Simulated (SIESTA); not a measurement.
## Si2Ru under changes of volume

One of the cells (15.292 Å³/atom); the others are scaled copies at fixed shape and fractional positions:

```xyz
3
Lattice="0.0000 2.8413 2.8413 2.8413 0.0000 2.8413 2.8413 2.8413 0.0000" Properties=species:S:1:pos:R:3 pbc="T T T"
Ru    0.0000    0.0000    0.0000
Si    4.2619    4.2619    4.2619
Si    1.4206    1.4206    1.4206
```

The cell comes from a database or a generator and needn't be the stable form of this composition.

- Program: SIESTA 5.4.2
- Functional: LDA
- Potentials or basis: PseudoDojo 0.4 standard (LDA files)
- Basis: DZP (energy shift 0.003 Ry; two zetas on semicore shells)
- Grid cutoff: 800 Ry
- Energy shift: 0.003 Ry
- k mesh: 8 × 8 × 8
- Occupations: fermi-dirac, width 0.05 eV
- Spin: no spin polarisation

| volume (Å³/atom) | energy over the lowest point (meV/atom) | pressure (GPa) |
| --- | --- | --- |
| 14.374 | 6.26 | 5.4 |
| 14.680 | 0.00 | 1.3 |
| 14.986 | 1.40 | -2.5 |
| 15.292 | 9.66 | -5.8 |
| 15.598 | 23.91 | -8.7 |
| 15.903 | ? | ? |
| 16.209 | 66.30 | -13.2 |

What does the run at 15.903 Å³/atom give?

Energy over the lowest point 43.02 meV/atom; pressure -11.1 GPa.

Worked out: A Birch-Murnaghan fit of order 3 (a polynomial in V^(-2/3)) to the other rows has its minimum at 14.77 Å³/atom with B0 = V·E''(V) = 190 GPa and B' = 6.1. It gives 42.91 meV/atom at 15.903 Å³/atom, against the run's 43.02, and -dE/dV = -11.2 GPa, against -11.1.

Energies are extrapolated to zero smearing.

Caveats: the basis of atomic orbitals isn't converged, which shifts pressures, moduli and gaps.

Cost: 7 timed runs behind this (LDA single point; inputs of 3 atoms) took 96 s to 1.9 min of wall time each (median 1.8 min), on one thread of Arm Neoverse V1. Launch command of the longest: `siesta Si2Ru.fdf > Si2Ru.out 2>&1`. The hosts were shared, so the times are rough.
